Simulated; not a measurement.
# Ti2WC3: from a guess to a relaxed structure

The task: take a trial cell of Ti2WC3 to zero force and stress.

Program: an electronic-structure code. Level of theory: DFT PBE, scalar-relativistic, plane waves, PAW. These are calculated values, not measurements.

## (1) Starting point

The structure is trigonal, space group R32 (No. 155). The conventional cell has a = 5.574 Å, b = 5.574 Å, c = 9.399 Å, α = 90.00°, β = 90.00°, γ = 120.00°. Ti (site symmetry 3) has 6 C at 2.43 Å as nearest neighbours. Around W (site symmetry 32) lie 6 C at 2.43 Å. Around C (site symmetry 2) lie 4 Ti at 2.43 Å and 2 W at 2.43 Å.

Coordinates:

```
Ti W C
1.0
     2.78702    1.60909    3.13304
    -2.78702    1.60909    3.13304
     0.00000   -3.21817    3.13304
Ti W C
2 1 3
Direct
  0.66667 0.66667 0.66667
  0.33333 0.33333 0.33333
  0.00000 0.00000 0.00000
  0.16667 0.83333 0.50000
  0.83333 0.50000 0.16667
  0.50000 0.16667 0.83333
```

The start is an ordering of an alloy on its end members' structure types: elements ordered on the sites of the WC type, W/Ti on W (R32, No. 155).

## (2) The guess as it stands, on a coarse mesh

Contents of input.yaml:

```yaml
crystal:
  lattice:
    - [2.78701889, 1.6090861, 3.13303532]
    - [-2.78701889, 1.6090861, 3.13303532]
    - [0.0, -3.21817221, 3.13303532]
  atoms:
    - { symbol: Ti, position: [0.66666667, 0.66666667, 0.66666667] }
    - { symbol: Ti, position: [0.33333333, 0.33333333, 0.33333333] }
    - { symbol: W, position: [0.0, 0.0, 0.0] }
    - { symbol: C, position: [0.16666667, 0.83333333, 0.5] }
    - { symbol: C, position: [0.83333333, 0.5, 0.16666667] }
    - { symbol: C, position: [0.5, 0.16666667, 0.83333333] }
basis:
  ecutwfc: 420
kpoints:
  mp_grid: { grid: [6, 6, 6] }
hamiltonian:
  xc: pbe
scf:
  occupations: { method: gaussian, width: 0.1 }
  lower_state_search: "off"
output:
  forces: true
  stress: true
  eigenvalues: true
```

Command:

```bash
dft run input.yaml --threads 1 --pin off --max-ram 2560MiB --backend cpu --events-out ev --progress --plain --runs-dir out
```

Standard output, shortened:

```text
Warning: RAYON_NUM_THREADS=1 ignored (pool sized by the plan → 1); use --threads N
[...]
Pseudopotentials: kind: paw
Pseudopotential: Ti, paw, valence charge 12, recommended cutoff 420 eV (normal), Ti.paw
Pseudopotential: W, paw, valence charge 14, recommended cutoff 420 eV (normal), W.paw
Pseudopotential: C, paw, valence charge 4, recommended cutoff 420 eV (normal), C.paw
Functional definition: PBE
[...]
Crystal: 6 atoms, lattice volume = 84.302 Å³
Basis set: ecut = 420 eV, 1655 PW (Γ), exchange–correlation on 64×64×64 points (8 copies of the dense FFT grid, shifted against one another)
Bands: 31, of which v1, the nominal top of the filled ones, is band 25 counted from 1 (24 counted from 0)
Symmetry: 6 space group operations
[...]
SCF converged after 7 iterations
Free energy (F): -16133.742934 eV
[...]
E sigma→0 (E₀):  -16133.723080 eV
Entropy (-TS):   -0.039708 eV (-6.618 meV/atom)
Fermi energy:    11.225240 eV
[...]
--- Forces (eV/Å), atoms counted from 1 ---
  atom   1  Ti     0.00000000    -0.00000000     0.29000832
  atom   2  Ti     0.00000000     0.00000000    -0.29000832
  atom   3  W      0.00000000     0.00000000     0.00000000
  atom   4  C     -0.77089905     0.00000000     0.00000000
  atom   5  C      0.38544952     0.66761816     0.00000000
  atom   6  C      0.38544952    -0.66761816    -0.00000000
[...]
--- Stress (GPa, compression-positive) ---
      -34.470996       0.000000       0.000000
        0.000000     -34.470996       0.000000
        0.000000       0.000000     -56.658800
  P = ⅓ Tr σ = -41.8669 GPa (-418.669 kbar)
--- Band table (eV; the first three rows and the last of 32) ---
[...]
```

Wall time 6.5 s (1 thread of Intel Xeon Platinum 8259CL at 2.50GHz (Skylake/Cascade Lake), shared host); peak memory 0.42 GiB.

The probe gives pressure -41.9 GPa, largest force 0.77 eV/Å, gap on this mesh none (metal). A guess like this is first relaxed loosely on the coarse mesh.

## (3) Coarse relaxation

input.yaml, as its differences from that of step 2:

```diff
@@ -25 +25,6 @@
   eigenvalues: true
+relax:
+  adjacent_minimum: "off"
+  f_tol: 0.04
+  max_steps: 70
+  cell: { stress_tol: 0.4 }
```

Command:

```bash
dft run input.yaml --threads 1 --pin off --max-ram 2560MiB --backend cpu --events-out ev --progress --plain --runs-dir out
```

Standard output:

```text
Warning: RAYON_NUM_THREADS=1 ignored (pool sized by the plan → 1); use --threads N
Engine: dft, x86_64-unknown-linux-gnu
[... 5 set-up lines as earlier in the session ...]
  parameter kappa = 0.804
  parameter beta = 0.06672455060314922
  exchange = pbe_x(kappa = kappa, mu = beta*pi^2/3)
  correlation = pbe_c(beta = beta)
Crystal: 6 atoms, lattice volume = 84.302 Å³
Basis set: ecut = 420 eV, 1655 PW (Γ), exchange–correlation on 64×64×64 points (8 copies of the dense FFT grid, shifted against one another)
Bands: 31, of which v1, the nominal top of the filled ones, is band 25 counted from 1 (24 counted from 0)
[... 1 set-up line as earlier in the session ...]
Space group: R32 (ITA 155), of the structure as read, at distance tolerance 4.4e-5 Å
k-points: 32 of 216 (time reversal used)
Non-local potential: Ti, projectors of the file, l = 0: 3, l = 1: 2, l = 2: 3, l = 3: 1
Non-local potential: W, projectors of the file, l = 0: 3, l = 1: 2, l = 2: 2, l = 3: 1
Non-local potential: C, projectors of the file, l = 0: 2, l = 1: 2, l = 2: 1
PAW form: soft (Blöchl's): semilocal exchange-correlation on the pseudo side does not see the compensation charge
PAW one-centre angular grid: Ti, 590 points (default); XC on 64 Gauss nodes
PAW one-centre angular grid: W, 590 points (default); XC on 64 Gauss nodes
PAW one-centre angular grid: C, 110 points (default); XC on 64 Gauss nodes
Initial density: superposition of atomic densities (neutral atoms: chi_scale 0, normalization atom), corrected by the library's trained network
Initial wavefunctions: pseudopotential atomic-orbital guess
Functional: x = pbe(κ = 0.804, μ = 0.2195149727645171), c = pbe(β = 0.06672455060314922)
SCF iter   1: F=—  HF=-16133.748279 eV  |F-HF|=—  |Δ(HF+E_count)|=         —  Δρ=8.16e-3  dr2=6.42e-2  ethr=1.77e-3  ⟨swp⟩=4.1  Hψ=3862  notcnv=0
preconditioner: auto → Kerker (q_TF=auto, 2.501 Å⁻¹)  [metal: Δε(μ)=0.009 eV  Ē_g=5.253 eV  σ=0.100 eV  W_gap=0.05  n_scr=20 (ndim 8)  ℏωp=20.6 eV  f_vac=0.000  D(μ)=8.07/eV (n_scr^D=94)]
SCF iter   2: F=—  HF=-16133.743563 eV  |F-HF|=—  |Δ(HF+E_count)|=   4.72e-3  Δρ=4.42e-3  dr2=1.63e-2  ethr=1.28e-4  ⟨swp⟩=1.0  Hψ=1249  notcnv=0
SCF iter   3: F=—  HF=-16133.742927 eV  |F-HF|=—  |Δ(HF+E_count)|=   6.36e-4  Δρ=1.06e-3  dr2=1.17e-3  ethr=3.26e-5  ⟨swp⟩=1.8  Hψ=1096  notcnv=0
SCF iter   4: F=—  HF=-16133.742910 eV  |F-HF|=—  |Δ(HF+E_count)|=   1.68e-5  Δρ=3.13e-4  dr2=8.40e-5  ethr=2.35e-6  ⟨swp⟩=2.2  Hψ=1233  notcnv=0
SCF iter   5: F=—  HF=-16133.742933 eV  |F-HF|=—  |Δ(HF+E_count)|=   2.27e-5  Δρ=1.08e-4  dr2=1.02e-5  ethr=1.68e-7  ⟨swp⟩=2.1  Hψ=1378  notcnv=0
SCF iter   6: F=—  HF=-16133.742934 eV  |F-HF|=—  |Δ(HF+E_count)|=   9.32e-7  Δρ=2.12e-5  dr2=3.07e-7  ethr=2.04e-8  ⟨swp⟩=2.1  Hψ=1293  notcnv=0
SCF iter   7: F=-16133.742934 eV  HF=-16133.742934 eV  |F-HF|=9.31e-10  |Δ(HF+E_count)|=   7.77e-8  Δρ=5.31e-6  dr2=2.83e-8  ethr=2.00e-10  ⟨swp⟩=6.8  Hψ=3839  notcnv=0
SCF 1 converged in 7 iterations: F = -16133.742934 eV  dr2 = 2.83e-8
relax step   1: F+E_penalty+E_count = -16133.74293413 eV  Δ(F+E_penalty+E_count) = +0.000e0 eV  max|allowed force component| = 7.709e-1 eV/Å  Δτ_max = 0.0000 Å  P = -41.867 GPa  Ω = 84.302 Å³  (7 SCF iters, dr2 threshold 1.00e-7 eV, accepted)
Crystal: 6 atoms, lattice volume = 75.588 Å³
Basis set: ecut = 420 eV, 1509 PW (Γ), exchange–correlation on 64×64×64 points (8 copies of the dense FFT grid, shifted against one another)
Initial density: handed on by an earlier stage of this run
Initial wavefunctions: those handed on with the density
iter 1 solved again at ethr=1.86e-3 eV; its pass at ethr=3.10e-3 eV (dr2=9.32e-1 eV) is discarded
SCF iter   1: F=—  HF=-16136.142859 eV  |F-HF|=—  |Δ(HF+E_count)|=         —  Δρ=2.70e-2  dr2=9.46e-1  ethr=1.86e-3  ⟨swp⟩=1.1  Hψ=5473  notcnv=0
preconditioner: auto → Kerker (q_TF=auto, 2.547 Å⁻¹)  [metal: Δε(μ)=0.018 eV  Ē_g=5.888 eV  σ=0.100 eV  W_gap=0.10  n_scr=20 (ndim 8)  ℏωp=21.8 eV  f_vac=0.000  D(μ)=7.68/eV (n_scr^D=94)]
SCF iter   2: F=—  HF=-16136.006221 eV  |F-HF|=—  |Δ(HF+E_count)|=   1.37e-1  Δρ=7.90e-3  dr2=9.18e-2  ethr=1.86e-3  ⟨swp⟩=2.1  Hψ=1425  notcnv=0
SCF iter   3: F=—  HF=-16135.990990 eV  |F-HF|=—  |Δ(HF+E_count)|=   1.52e-2  Δρ=2.13e-3  dr2=4.77e-3  ethr=1.84e-4  ⟨swp⟩=2.3  Hψ=1449  notcnv=0
SCF iter   4: F=—  HF=-16135.990427 eV  |F-HF|=—  |Δ(HF+E_count)|=   5.62e-4  Δρ=7.30e-4  dr2=4.70e-4  ethr=9.55e-6  ⟨swp⟩=2.4  Hψ=1757  notcnv=0
SCF iter   5: F=—  HF=-16135.990356 eV  |F-HF|=—  |Δ(HF+E_count)|=   7.13e-5  Δρ=1.76e-4  dr2=2.85e-5  ethr=9.40e-7  ⟨swp⟩=2.0  Hψ=1247  notcnv=0
SCF iter   6: F=—  HF=-16135.990357 eV  |F-HF|=—  |Δ(HF+E_count)|=   1.02e-6  Δρ=3.63e-5  dr2=1.46e-6  ethr=5.69e-8  ⟨swp⟩=2.0  Hψ=1383  notcnv=0
SCF iter   7: F=-16135.990357 eV  HF=-16135.990357 eV  |F-HF|=1.21e-9  |Δ(HF+E_count)|=   2.04e-8  Δρ=6.06e-6  dr2=2.54e-8  ethr=1.20e-9  ⟨swp⟩=6.0  Hψ=4099  notcnv=0
SCF 2 converged in 7 iterations: F = -16135.990357 eV  dr2 = 2.54e-8
relax step   2: F+E_penalty+E_count = -16135.99035699 eV  Δ(F+E_penalty+E_count) = -2.247e0 eV  max|allowed force component| = 6.836e-1 eV/Å  Δτ_max = 0.0237 Å  P = -32.077 GPa  Ω = 75.588 Å³  energy of the carried Pulay correction = +1.064e-2 eV  (7 SCF iters, dr2 threshold 6.00e-7 eV, accepted)
Crystal: 6 atoms, lattice volume = 67.426 Å³
Basis set: ecut = 420 eV, 1317 PW (Γ), exchange–correlation on 64×64×64 points (8 copies of the dense FFT grid, shifted against one another)
iter 1 solved again at ethr=1.75e-3 eV; its pass at ethr=3.10e-3 eV (dr2=8.73e-1 eV) is discarded
SCF iter   1: F=—  HF=-16137.503619 eV  |F-HF|=—  |Δ(HF+E_count)|=         —  Δρ=3.01e-2  dr2=8.92e-1  ethr=1.75e-3  ⟨swp⟩=1.0  Hψ=5424  notcnv=0
preconditioner: auto → Kerker (q_TF=auto, 2.596 Å⁻¹)  [metal: Δε(μ)=0.042 eV  Ē_g=6.473 eV  σ=0.100 eV  W_gap=0.23  n_scr=20 (ndim 8)  ℏωp=23.1 eV  f_vac=0.000  D(μ)=5.48/eV (n_scr^D=62)]
SCF iter   2: F=—  HF=-16137.354293 eV  |F-HF|=—  |Δ(HF+E_count)|=   1.49e-1  Δρ=9.49e-3  dr2=9.06e-2  ethr=1.75e-3  ⟨swp⟩=2.1  Hψ=1436  notcnv=0
SCF iter   3: F=—  HF=-16137.335214 eV  |F-HF|=—  |Δ(HF+E_count)|=   1.91e-2  Δρ=2.56e-3  dr2=5.31e-3  ethr=1.81e-4  ⟨swp⟩=2.1  Hψ=1496  notcnv=0  defer=1
SCF iter   4: F=—  HF=-16137.334254 eV  |F-HF|=—  |Δ(HF+E_count)|=   9.60e-4  Δρ=7.09e-4  dr2=4.06e-4  ethr=1.06e-5  ⟨swp⟩=2.4  Hψ=1563  notcnv=0  defer=1
SCF iter   5: F=—  HF=-16137.334183 eV  |F-HF|=—  |Δ(HF+E_count)|=   7.13e-5  Δρ=1.76e-4  dr2=2.33e-5  ethr=8.12e-7  ⟨swp⟩=2.0  Hψ=1281  notcnv=0  defer=1
SCF iter   6: F=—  HF=-16137.334184 eV  |F-HF|=—  |Δ(HF+E_count)|=   1.22e-6  Δρ=3.15e-5  dr2=7.04e-7  ethr=4.67e-8  ⟨swp⟩=2.1  Hψ=1368  notcnv=0  defer=1
SCF iter   7: F=-16137.334184 eV  HF=-16137.334184 eV  |F-HF|=1.21e-8  |Δ(HF+E_count)|=   9.32e-8  Δρ=7.04e-6  dr2=3.46e-8  ethr=1.20e-9  ⟨swp⟩=5.8  Hψ=4058  notcnv=0
SCF 3 converged in 7 iterations: F = -16137.334184 eV  dr2 = 3.46e-8
relax step   3: F+E_penalty+E_count = -16137.33418446 eV  Δ(F+E_penalty+E_count) = -1.344e0 eV  max|allowed force component| = 4.139e-1 eV/Å  Δτ_max = 0.0323 Å  P = -12.280 GPa  Ω = 67.426 Å³  energy of the carried Pulay correction = +2.172e-2 eV  (7 SCF iters, dr2 threshold 6.00e-7 eV, accepted)
[... 11 lines left out ...]
relax step   4: F+E_penalty+E_count = -16137.47070515 eV  Δ(F+E_penalty+E_count) = -1.365e-1 eV  max|allowed force component| = 1.564e-1 eV/Å  Δτ_max = 0.0492 Å  P = +5.589 GPa  Ω = 63.112 Å³  energy of the carried Pulay correction = +2.807e-2 eV  (6 SCF iters, dr2 threshold 6.00e-7 eV, accepted)
[... 11 lines left out ...]
relax step   5: F+E_penalty+E_count = -16137.49236036 eV  Δ(F+E_penalty+E_count) = -2.166e-2 eV  max|allowed force component| = 4.007e-2 eV/Å  Δτ_max = 0.0135 Å  P = -0.433 GPa  Ω = 64.418 Å³  energy of the carried Pulay correction = +2.611e-2 eV  (6 SCF iters, dr2 threshold 6.00e-7 eV, accepted)
[... 12 lines left out ...]
relax step   6: F+E_penalty+E_count = -16137.49266750 eV  Δ(F+E_penalty+E_count) = -3.071e-4 eV  max|allowed force component| = 1.990e-2 eV/Å  Δτ_max = 0.0042 Å  P = -0.203 GPa  Ω = 64.379 Å³  energy of the carried Pulay correction = +2.616e-2 eV  (6 SCF iters, dr2 threshold 4.80e-7 eV, accepted)
[... 12 lines left out ...]
relax step   7: F+E_penalty+E_count = -16137.48162399 eV  Δ(F+E_penalty+E_count) = +1.104e-2 eV  max|allowed force component| = 1.959e-2 eV/Å  Δτ_max = 0.0000 Å  P = -0.392 GPa  Ω = 64.379 Å³  stress off target by 5.28e-1 GPa  SCF on the basis re-selected at this cell (its energy is not comparable with the rows above)  (6 SCF iters)
[... 13 lines left out ...]
relax step   8: F+E_penalty+E_count = -16137.48192022 eV  Δ(F+E_penalty+E_count) = -2.962e-4 eV  max|allowed force component| = 4.857e-3 eV/Å  Δτ_max = 0.0024 Å  P = -0.020 GPa  Ω = 64.302 Å³  energy of the carried Pulay correction = +1.252e-4 eV  (6 SCF iters, dr2 threshold 6.00e-7 eV, accepted)
iter 1 solved again at ethr=1.12e-8 eV; its pass at ethr=3.10e-3 eV (dr2=5.60e-6 eV) is discarded
SCF iter   1: F=—  HF=-16137.481817 eV  |F-HF|=—  |Δ(HF+E_count)|=         —  Δρ=4.85e-6  dr2=2.66e-9  ethr=1.12e-8  ⟨swp⟩=3.9  Hψ=7030  notcnv=0
preconditioner: auto → Kerker (q_TF=auto, 2.616 Å⁻¹)  [metal: Δε(μ)=0.015 eV  Ē_g=6.579 eV  σ=0.100 eV  W_gap=0.08  n_scr=20 (ndim 8)  ℏωp=23.6 eV  f_vac=0.000  D(μ)=4.99/eV (n_scr^D=50)]
SCF iter   2: F=—  HF=-16137.481818 eV  |F-HF|=—  |Δ(HF+E_count)|=   8.71e-7  Δρ=2.55e-6  dr2=5.72e-10  ethr=5.32e-12  ⟨swp⟩=3.1  Hψ=2006  notcnv=0
iter 3 did not close the SCF: its close was put off for the readings that it lacked (scf_convergence_deferred on its scf_iter line)
SCF iter   3: F=-16137.481818 eV  HF=-16137.481818 eV  |F-HF|=2.73e-11  |Δ(HF+E_count)|=   1.56e-9  Δρ=4.21e-7  dr2=2.83e-11  ethr=1.14e-12  ⟨swp⟩=2.0  Hψ=1403  notcnv=0
iter 4 did not close the SCF: its close was put off for the readings that it lacked (scf_convergence_deferred on its scf_iter line)
SCF iter   4: F=-16137.481818 eV  HF=-16137.481818 eV  |F-HF|=0.00e0  |Δ(HF+E_count)|=  3.27e-11  Δρ=8.90e-8  dr2=4.02e-12  ethr=1.00e-12  ⟨swp⟩=1.0  Hψ=992  notcnv=0
iter 5 did not close the SCF: its close was put off for the readings that it lacked (scf_convergence_deferred on its scf_iter line)
SCF iter   5: F=-16137.481818 eV  HF=-16137.481818 eV  |F-HF|=3.64e-12  |Δ(HF+E_count)|=  3.64e-12  Δρ=2.28e-8  dr2=3.82e-13  ethr=1.00e-12  ⟨swp⟩=1.0  Hψ=992  notcnv=0
iter 6 did not close the SCF: its close was put off for the readings that it lacked (scf_convergence_deferred on its scf_iter line)
SCF iter   6: F=-16137.481818 eV  HF=-16137.481818 eV  |F-HF|=3.64e-12  |Δ(HF+E_count)|=  3.64e-12  Δρ=7.40e-9  dr2=3.90e-14  ethr=1.00e-12  ⟨swp⟩=1.0  Hψ=992  notcnv=0
SCF iter   7: F=-16137.481818 eV  HF=-16137.481818 eV  |F-HF|=7.28e-12  |Δ(HF+E_count)|=  3.64e-12  Δρ=3.13e-9  dr2=3.39e-15  ethr=1.00e-12  ⟨swp⟩=1.0  Hψ=2112  notcnv=0
SCF 9 converged in 7 iterations: F = -16137.481818 eV  dr2 = 3.39e-15
relax step   9: F+E_penalty+E_count = -16137.48181790 eV  Δ(F+E_penalty+E_count) = +1.023e-4 eV  max|allowed force component| = 4.877e-3 eV/Å  Δτ_max = 0.0000 Å  P = -0.022 GPa  Ω = 64.302 Å³  stress off target by 3.15e-2 GPa  SCF on the basis re-selected at this cell (its energy is not comparable with the rows above)  (7 SCF iters)
basis re-selected at this cell: Δ(F+E_penalty+E_count) = +1.023e-4 eV, ΔP = -0.002 GPa vs the last step (what re-selecting the basis moved, of the pressure what is left beyond the Pulay correction that the steps carried, after the strain that the cell walked since its last selection, with what the two solves' SCF thresholds leave and, on support functions, any second-order correction that the steps lacked; it is no measure of the basis error at this ecutwfc). This SCF's stress stands 3.15e-2 GPa from its target on what of the cell is left free (relax.cell.stress_tol is 4.00e-1 GPa) and its largest allowed force component is 4.88e-3 eV/Å (relax.f_tol is 4.00e-2 eV/Å): within both
SCF converged after 7 iterations
Free energy (F): -16137.481818 eV
Harris-Foulkes:  -16137.481818 eV  (|F-HF|=7.28e-12)
Internal energy: -16137.456890 eV  (E = F + TS)
E sigma→0 (E₀):  -16137.469354 eV
Entropy (-TS):   -0.024928 eV (-4.155 meV/atom)
Fermi energy:    15.850871 eV
--- Per-component energies (eV) ---
  E_band       = -321.880034
  E_kinetic    = 1263.694969
  E_local      = -2376.148957  (includes V_loc(G=0)·N_el)
  E_nonlocal   = 92.463652
  E_hartree    = 923.304241
  E_xc         = -608.995004
  E_vxc        = -665.464960  (∫ρ·V_xc dr)
  E_paw        = -10952.617236  (= ΣΔE_a)
  E_vpaw       = -483.033432  (= ΣTr[D̂ρ^β])
  E_aug_tail   = 0.000213  (compensation charges beyond the density's cutoff)
  E_ewald      = -4479.158769
  E_smearing   = -0.024928  (= −TS)
  E_closure    = -0.000000  (closes the sum)
  Σ components = -16137.481818   (vs F -16137.481818, Δ=0.00e0)
--- Forces (eV/Å), atoms counted from 1 ---
  atom   1  Ti     0.00000000    -0.00000000     0.00022930
  atom   2  Ti     0.00000000     0.00000000    -0.00022930
  atom   3  W      0.00000000     0.00000000     0.00000000
  atom   4  C      0.00487707     0.00000000     0.00000000
  atom   5  C     -0.00243853    -0.00422366    -0.00000000
  atom   6  C     -0.00243853     0.00422366     0.00000000
  max |Σ_I F_I| component: 2.68e-16 eV/Å
--- Stress (GPa, compression-positive) ---
       -0.031542       0.000000       0.000000
        0.000000      -0.031542      -0.000000
        0.000000      -0.000000      -0.001658
  P = ⅓ Tr σ = -0.0216 GPa (-0.216 kbar)
--- Band table (eV; the first three rows and the last of 32) ---
  k-point 0: bands = ["-58.1295", "-40.6079", "-40.5290", "-22.4731", "-22.4731", "-22.3255", "-17.0360", "-17.0360", "-16.8556", "-16.8556", "-16.8420", "-16.6257", "2.9443", "6.2197", "6.2197", "10.8316", "10.8316", "12.0010", "12.0010", "13.2304", "13.6848", "13.6848", "13.7725", "14.4736", "16.3464", "16.3464", "17.1521", "19.0806", "19.0806", "19.3349", "19.3704"]
  k-point 1: bands = ["-58.1294", "-40.6045", "-40.5323", "-22.4752", "-22.4731", "-22.3278", "-17.0371", "-17.0306", "-16.8660", "-16.8537", "-16.8428", "-16.6281", "3.1967", "6.1064", "6.1984", "10.6973", "11.1565", "11.6585", "12.4376", "13.0319", "13.3714", "13.8470", "13.8980", "14.5688", "16.2044", "16.3162", "16.6584", "18.8547", "19.2924", "19.4906", "19.8215"]
  k-point 2: bands = ["-58.1293", "-40.5965", "-40.5399", "-22.4794", "-22.4732", "-22.3322", "-17.0389", "-17.0253", "-16.8815", "-16.8501", "-16.8442", "-16.6327", "3.8668", "5.7218", "6.1076", "10.9132", "11.3911", "11.5186", "12.4426", "12.8134", "13.6122", "13.7280", "14.2624", "14.4607", "15.5173", "16.0724", "16.6334", "18.2644", "18.6140", "19.6356", "19.8814"]
  k-point 31: bands = ["-58.1289", "-40.5747", "-40.5593", "-22.4882", "-22.4882", "-22.3558", "-17.0748", "-17.0748", "-16.9011", "-16.8345", "-16.8345", "-16.5972", "6.2496", "6.2496", "6.3350", "9.0663", "11.1247", "11.4859", "11.4859", "12.9669", "12.9886", "12.9886", "14.9570", "14.9570", "16.2499", "16.2499", "16.8934", "16.8934", "18.4305", "18.4501", "19.6214"]
--- Relaxed structure (7 steps of the walk, 7 accepted, 2 SCFs on fresh bases) ---
  F+E_penalty+E_count = -16137.48181790 eV   max|allowed force component| = 4.877e-3 eV/Å   (the final SCF, on the basis selected at the relaxed cell)
  cell:  # Å, volume = 64.3020 Å³
    - [2.5903938337988723, 1.4955645757793385, 2.766320554723353]
    - [-2.5903938337988723, 1.4955645757793385, 2.766320554723353]
    - [-3.0190151253942517e-34, -2.991129155973438, 2.766320552336587]
  atoms:
    - { symbol: Ti, position: [0.66912353067173, 0.66912353067173, 0.6691235306717299] }
    - { symbol: Ti, position: [0.3308764693282702, 0.3308764693282702, 0.33087646932827014] }
    - { symbol: W, position: [-3.595207234814556e-19, -1.1962592307988554e-19, 4.791466469110931e-19] }
    - { symbol: C, position: [0.14956508888487846, 0.8504349111151217, 0.5000000000000001] }
    - { symbol: C, position: [0.8504349111151217, 0.5, 0.14956508888487852] }
    - { symbol: C, position: [0.5000000000000002, 0.14956508888487874, 0.8504349111151218] }
```

Wall time 67 s (1 thread of Intel Xeon Platinum 8259CL at 2.50GHz (Skylake/Cascade Lake), shared host); peak memory 0.44 GiB.

Step by step:

```
step  E - E(step 1) (eV/cell)  largest force component (eV/Å)  pressure (GPa)  volume (Å³)
   1                   0.0000                          0.7709          -41.87        84.30
   2                  -2.2474                          0.6836          -32.08        75.59
   3                  -3.5912                          0.4139          -12.28        67.43
   4                  -3.7278                          0.1564            5.59        63.11
   5                  -3.7494                          0.0401           -0.43        64.42
   6                  -3.7497                          0.0199           -0.20        64.38
   7                  -3.7387                          0.0196           -0.39        64.38
   8                  -3.7390                          0.0049           -0.02        64.30
   9                  -3.7389                          0.0049           -0.02        64.30
```

Step 1 is the start. Steps 7, 9 each repeat the geometry before them on a plane-wave basis chosen anew, so the energy can jump there without any move.

Lengths and angles in the start's conventional setting:

|  | before | after | change |
| --- | --- | --- | --- |
| a (Å) | 5.574 | 5.181 | -7.1 % |
| b (Å) | 5.574 | 5.181 | -7.1 % |
| c (Å) | 9.399 | 8.299 | -11.7 % |
| volume (Å³/atom) | 14.05 | 10.72 | -23.7 % |
| shortest distance (Å) | 2.430 | 2.167 | -10.8 % |
| space group (0.01 Å) | R32 | R32 | same |

Forces and stress were held to the start's 6 operations: a distortion of lower symmetry was not tested.

[end of part 1 of 3]
